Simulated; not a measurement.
# CaCu4Bi: a trial structure relaxed, part 3 of 3

The task: take a trial cell of CaCu4Bi to zero force and stress.

DFT PBE, scalar-relativistic, plane waves, PAW. Earlier steps stand in the parts before.

## (4) Changing settings: ecutwfc 450 eV, accuracy low

File input.yaml:

```yaml
crystal:
  lattice:
    - [0.0, 3.7246540835, 3.7246540835]
    - [3.7246540835, 0.0, 3.7246540835]
    - [3.7246540835, 3.7246540835, 0.0]
  atoms:
    - { symbol: Ca, position: [0.75, 0.75, 0.75] }
    - { symbol: Cu, position: [0.3758711295, 0.3758711295, 0.8723866114] }
    - { symbol: Cu, position: [0.8723866114, 0.3758711295, 0.3758711295] }
    - { symbol: Cu, position: [0.3758711295, 0.3758711295, 0.3758711295] }
    - { symbol: Cu, position: [0.3758711295, 0.8723866114, 0.3758711295] }
    - { symbol: Bi, position: [0.0, 0.0, 0.0] }
basis:
  ecutwfc: "450 eV"
kpoints:
  mp_grid: { grid: [10, 10, 10] }
hamiltonian:
  xc: pbe
scf:
  occupations: { method: gaussian, width: 0.1 }
output:
  forces: true
  eigenvalues: true
  stress: true
accuracy: low
```

Command:

```bash
> dft run input.yaml --threads 1 --pin off --max-ram 2560MiB --backend cpu --events-out ev --progress --plain --runs-dir out
```

The log of the run, shortened:

```text
Warning: RAYON_NUM_THREADS=1 ignored (pool sized by the plan → 1); use --threads N
[...]
Pseudopotentials: kind: paw
Pseudopotential: Ca, paw, valence charge 10, recommended cutoff 420 eV (normal), Ca.paw
Pseudopotential: Cu, paw, valence charge 19, recommended cutoff 420 eV (normal), Cu.paw
Pseudopotential: Bi, paw, valence charge 15, recommended cutoff 420 eV (normal), Bi.paw
Functional definition: PBE
[...]
Crystal: 6 atoms, lattice volume = 103.345 Å³
[...]
  atom   3  Cu     0.00090289    -0.00090289    -0.00090289
  atom   4  Cu     0.00090289     0.00090289     0.00090289
  atom   5  Cu    -0.00090289     0.00090289    -0.00090289
  atom   6  Bi    -0.00000000     0.00000000    -0.00000000
[...]
--- Stress (GPa, compression-positive) ---
       -0.027475      -0.000000       0.000000
       -0.000000      -0.027475       0.000000
       -0.000000       0.000000      -0.027475
  P = ⅓ Tr σ = -0.0275 GPa (-0.275 kbar)
--- Band table (eV; the first three rows and the last of 47) ---
[...]
```

Run time: 16 s. Hardware: 1 thread of Intel Xeon 6975P-C (Granite Rapids), shared host; peak memory 0.58 GiB.

```
    run     ending  energy change  pressure (GPa)  gap (eV)  force (eV/Å)  cycles  time
 step 3  converged              0             0.0      0.00          0.00       -  63 s
variant  converged  -0.8 meV/atom             0.0      0.00          0.00       9  16 s
```

Changing the cutoff and accuracy level moves the energy by -0.8 meV/atom.

## (5) Summary of results

What follows sums up all 3 parts. Changes of volume or cell count from the first structure of part 1.

```
                              quantity                                                                      value
symmetry at the end (tolerance 0.05 Å)                                                space group F-43m (No. 216)
                     conventional cell  a = 7.449 Å, b = 7.449 Å, c = 7.449 Å, α = 90.00°, β = 90.00°, γ = 90.00°
                                volume                                                              17.22 Å³/atom
              energy over the elements                                                              -0.12 eV/atom
                       gap on the mesh                                                               none (metal)
```

**Reading.** The space group F-43m (No. 216) is kept, and the volume per atom grows by 3.3 % from the first guess. It lies below the elements, which doesn't yet make it stable: competing phases were not computed in this session. No finished test with a distortion of lower symmetry is shown, so the end may be a saddle point. Spin-orbit coupling is left out for Bi.
